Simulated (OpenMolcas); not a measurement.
# Rh²⁺ among point charges: CASSCF and CASPT2 levels and susceptibility, part 2 of 2

Aim: the splitting of the states of Rh²⁺ in the field of 5 point charges, its lowest levels with spin-orbit coupling and its magnetic susceptibility.

OpenMolcas 26.06; ANO-RCC-VDZP, DKH2, active space 7 electrons in 5 orbitals (4d), orbitals: per spin and parity. Surroundings: 5 point charges of -2 e arranged as a trigonal bipyramid (D3h), 2.24 Å from the ion, with the axial distance 2.128 Å. The steps go on from the part before.

## (6) CASPT2: IPEA 0.25, imaginary shift 0.1 (closed shells correlated: 4s 4p)

a.inp

```
>>> COPY JOB001 $Project.JobIph
&CASPT2
Multistate=10 1 2 3 4 5 6 7 8 9 10
NoMult
Frozen=14
IPEA=0.25
Imaginary=0.1
MaxIter=60
WThr=0.0 0.3 0.05
PrWF=0.5
NoMix
>>> COPY JOB002 $Project.JobIph
&CASPT2
Multistate=40 1 2 3 4 5 6 7 8 9 10 11 12 13 14 15 16 17 18 19 20 21 22
23 24 25 26 27 28 29 30 31 32 33 34 35 36 37 38 39 40
NoMult
Frozen=14
IPEA=0.25
Imaginary=0.1
MaxIter=60
WThr=0.0 0.3 0.05
PrWF=0.5
NoMix
```

Output, cut to the lines that bear on the results:

```text
[...]
      Active orbitals                            5
[...]
      E2 (Variational):          -0.3317574130
      Total energy:           -4784.8108440474
[...]
::    CASPT2 Root  1     Total energy:  -4784.81084405
::    CASPT2 Root  2     Total energy:  -4784.81065502
[...]
::    CASPT2 Root 27     Total energy:  -4784.68380880
::    CASPT2 Root 28     Total energy:  -4784.68380215
::    CASPT2 Root 29     Total energy:  -4784.67053732
::    CASPT2 Root 30     Total energy:  -4784.65995207
```

This run: 7.7 s of run time, 1 thread, shared host.

SS-CASPT2: lowest energy less the reference's lowest, -0.3318 hartree; reference weights 0.922 to 0.932.

Spin-free states, with their symmetry labels:

| state | degeneracy | E (cm-1) | free-ion L (%) |
| --- | --- | --- | --- |
| 4A1 | 1 | 0 | F (100) |
| 4A2 | 1 | 41 | F (100) |
| 4A2 | 1 | 1155 | F (98) |
| 4E | 2 | 2426 | F (91) |
| 4E | 2 | 9212 | F (100) |
| 4A2 | 1 | 9917 | P (98) |
| 2E | 2 | 10025 | G (55) |
| 2E | 2 | 12277 | G (45) |
| 2E | 2 | 13907 | P (51) |
| 2A2 | 1 | 14590 | G (81) |
| 2A1 | 1 | 14621 | G (79) |
| 2A1 | 1 | 14738 | G (92) |
| 2A2 | 1 | 16456 | H (82) |
| 2E | 2 | 17394 | G (75) |
| 2E | 2 | 18924 | H (56) |
| 2A1 | 1 | 19047 | H (75) |
| 2A2 | 1 | 19095 | H (78) |
| 4E | 2 | 19923 | P (91) |
| 2E | 2 | 21802 | H (32) |
| 2A2 | 1 | 21806 | P (85) |
| 2E | 2 | 22500 | D (59) |
| 2A1 | 1 | 23165 | D (94) |
| 2E | 2 | 23622 | D (47) |
| 2E | 2 | 23808 | H (74) |

With spin-orbit coupling:

```json
{"E (cm-1)": "0", "Degeneracy": "2", "Label": "E3/2", "2S+1": "4", "g": "0.00 0.00 11.92"}
{"E (cm-1)": "1220", "Degeneracy": "2", "Label": "E1/2", "2S+1": "4", "g": "0.16 0.16 7.95"}
{"E (cm-1)": "1690", "Degeneracy": "2", "Label": "E1/2", "2S+1": "4", "g": "1.76 6.38 6.38"}
{"E (cm-1)": "2060", "Degeneracy": "2", "Label": "E3/2", "2S+1": "4", "g": "0.00 0.00 5.13"}
{"E (cm-1)": "2290", "Degeneracy": "2", "Label": "E1/2", "2S+1": "4", "g": "0.16 0.16 4.33"}
{"E (cm-1)": "3460", "Degeneracy": "2", "Label": "E1/2", "2S+1": "4", "g": "0.00 0.00 7.46"}
{"E (cm-1)": "3500", "Degeneracy": "2", "Label": "E3/2", "2S+1": "4", "g": "0.00 0.00 0.25"}
{"E (cm-1)": "4690", "Degeneracy": "2", "Label": "E1/2", "2S+1": "4", "g": "1.62 4.40 4.40"}
{"E (cm-1)": "4760", "Degeneracy": "2", "Label": "E3/2", "2S+1": "4", "g": "0.00 0.00 4.48"}
{"E (cm-1)": "5800", "Degeneracy": "2", "Label": "E1/2", "2S+1": "4", "g": "2.05 2.05 2.57"}
{"E (cm-1)": "9720", "Degeneracy": "2", "Label": "E1/2", "2S+1": "4", "g": "0.01 0.01 9.77"}
{"E (cm-1)": "10890", "Degeneracy": "2", "Label": "E1/2", "2S+1": "4", "g": "0.01 0.01 5.93"}
{"E (cm-1)": "10970", "Degeneracy": "2", "Label": "E3/2", "2S+1": "4", "g": "0.00 0.00 5.21"}
{"E (cm-1)": "11160", "Degeneracy": "2", "Label": "E1/2", "2S+1": "2", "g": "0.04 0.04 5.95"}
{"E (cm-1)": "11530", "Degeneracy": "2", "Label": "E1/2", "2S+1": "4", "g": "1.76 3.71 3.71"}
{"E (cm-1)": "11710", "Degeneracy": "2", "Label": "E3/2", "2S+1": "4", "g": "0.00 0.00 2.08"}
{"E (cm-1)": "12280", "Degeneracy": "2", "Label": "E1/2", "2S+1": "4", "g": "0.12 0.12 1.76"}
{"E (cm-1)": "12750", "Degeneracy": "2", "Label": "E3/2", "2S+1": "2", "g": "0.00 0.00 3.28"}
{"E (cm-1)": "13950", "Degeneracy": "2", "Label": "E3/2", "2S+1": "2", "g": "0.00 0.00 3.34"}
{"E (cm-1)": "14940", "Degeneracy": "2", "Label": "E1/2", "2S+1": "2", "g": "0.12 2.29 2.29"}
{"E (cm-1)": "15510", "Degeneracy": "2", "Label": "E1/2", "2S+1": "2", "g": "0.76 3.99 3.99"}
{"E (cm-1)": "15540", "Degeneracy": "2", "Label": "E1/2", "2S+1": "2", "g": "0.03 0.03 7.91"}
{"E (cm-1)": "16770", "Degeneracy": "2", "Label": "E3/2", "2S+1": "2", "g": "0.00 0.00 3.78"}
{"E (cm-1)": "16830", "Degeneracy": "2", "Label": "E1/2", "2S+1": "2", "g": "1.23 1.87 1.87"}
```

Powder χT (cm³ K/mol): 4.44 at 2 K, 4.44 at 5 K, 4.45 at 10 K, 4.46 at 20 K, 4.49 at 50 K, 4.54 at 100 K, 4.59 at 150 K, 4.64 at 200 K, 4.69 at 250 K, 4.74 at 300 K.

## (7) The methods side by side

A. CASSCF
B. SS-CASPT2, IPEA 0.25, imaginary shift 0.1 (closed shells correlated: 4s 4p)

| method | ground state | first state of that spin (cm-1) | first gap with spin-orbit (cm-1) | χT at 300 K |
| --- | --- | --- | --- | --- |
| A | 4A1 | 4A2 48.14 | 1200.7 | 4.75 |
| B | 4A1 | 4A2 41.49 | 1218.2 | 4.74 |

## (8) Results

This closing draws on all 2 parts.

```
                                            quantity                                                                        value
                                              method  SS-CASPT2, IPEA 0.25, imaginary shift 0.1 (closed shells correlated: 4s 4p)
                              spin-free ground state                                              4A1, 1-fold in its orbital part
first state of the same spin within the active space                                                             4A2 at 41.5 cm⁻¹
                                        lowest level                                           2-fold E3/2, g = 0.00, 0.00, 11.92
                                          next level                                                                  1218.2 cm⁻¹
                                         χT at 300 K                                                               4.74 cm³ K/mol
                           effective moment at 300 K                                                                      6.16 μB
```

Cost by method:

| method | time of its own steps | time with the reference |
| --- | --- | --- |
| A. CASSCF | 18 s | 18 s |
| B. SS-CASPT2, IPEA 0.25, imaginary shift 0.1, +4s 4p | 7.7 s | 26 s |

Times are of one thread on a shared host.

In words: The spin-free ground state (4A1) comes to 100 % from free-ion F terms and keeps the highest spin of the shell. χT at 300 K is 4.74, against 1.88 cm³ K/mol for the spin alone, so orbital moment adds to it. An active space of the d shell alone favours high spin; real ions in strong fields can be low spin. CASPT2 does not keep the components of a term degenerate, and the means are used. The field of point charges can differ much from that of real complexes. With metal d orbitals alone active, the gaps between spin states are rough; where two lie within a few thousand cm-1, their order is open. This is an electrostatic model: the charges have no orbitals.

Timing: of two timed runs behind this, the shorter took 7.7 s of wall time and the longer 18 s, on one thread (processor not recorded).
